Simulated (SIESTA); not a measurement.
## RuW under changes of volume

One of the cells (15.087 Å³/atom); the others are scaled copies at fixed shape and fractional positions:

```
CELL_PARAMETERS angstrom
2.78513 0.00000 0.00000
-1.39257 2.41200 0.00000
0.00000 0.00000 4.49179
ATOMIC_POSITIONS crystal
W 0.66667 0.33333 0.00000
Ru 0.00000 0.00000 0.50000
```

The cell comes from a database or a generator and needn't be the stable form of this composition.

```yaml
Program: SIESTA 5.4.2
Functional: PBEsol
Potentials_or_basis: PseudoDojo 0.4 standard (PBEsol files)
Basis: DZP (energy shift 0.003 Ry; two zetas on semicore shells)
Grid_cutoff: 800 Ry
Energy_shift: 0.003 Ry
k_mesh: 11 × 11 × 6
Occupations: fermi-dirac, width 0.05 eV
Spin: no spin polarisation
```

```csv
volume (Å³/atom),energy over the lowest point (meV/atom),pressure (GPa)
13.904,48.23,21.4
14.200,16.68,12.9
14.496,0.00,5.2
15.087,5.69,-7.7
15.383,25.18,-13.2
15.679,?,?
```

**Question.** What does the run at 15.679 Å³/atom give?

**Answer.** Energy over the lowest point 54.22 meV/atom; pressure -18.1 GPa.

Worked out: A Birch-Murnaghan fit of order 3 (a polynomial in V^(-2/3)) to the other rows has its minimum at 14.72 Å³/atom with B0 = V·E''(V) = 332 GPa and B' = 4.6 at fixed shape and positions, which overstates the stiffness. It gives 54.32 meV/atom at 15.679 Å³/atom, against the run's 54.22, and -dE/dV = -18.2 GPa, against -18.1.

Energies are extrapolated to zero smearing.

Caveats: short orbitals over semicore shells can move pressures by several GPa; the basis of atomic orbitals isn't converged, which shifts pressures, moduli and gaps.

Run times: 6 timed runs behind this (PBEsol single point; inputs of 2 atoms) needed 70 to 87 s of wall time each (median 73 s), on one thread of Intel Xeon 6975P-C (Granite Rapids). Launch command of the longest: `siesta RuW.fdf > RuW.out 2>&1`. The hosts were shared with other jobs, which can slow a run.
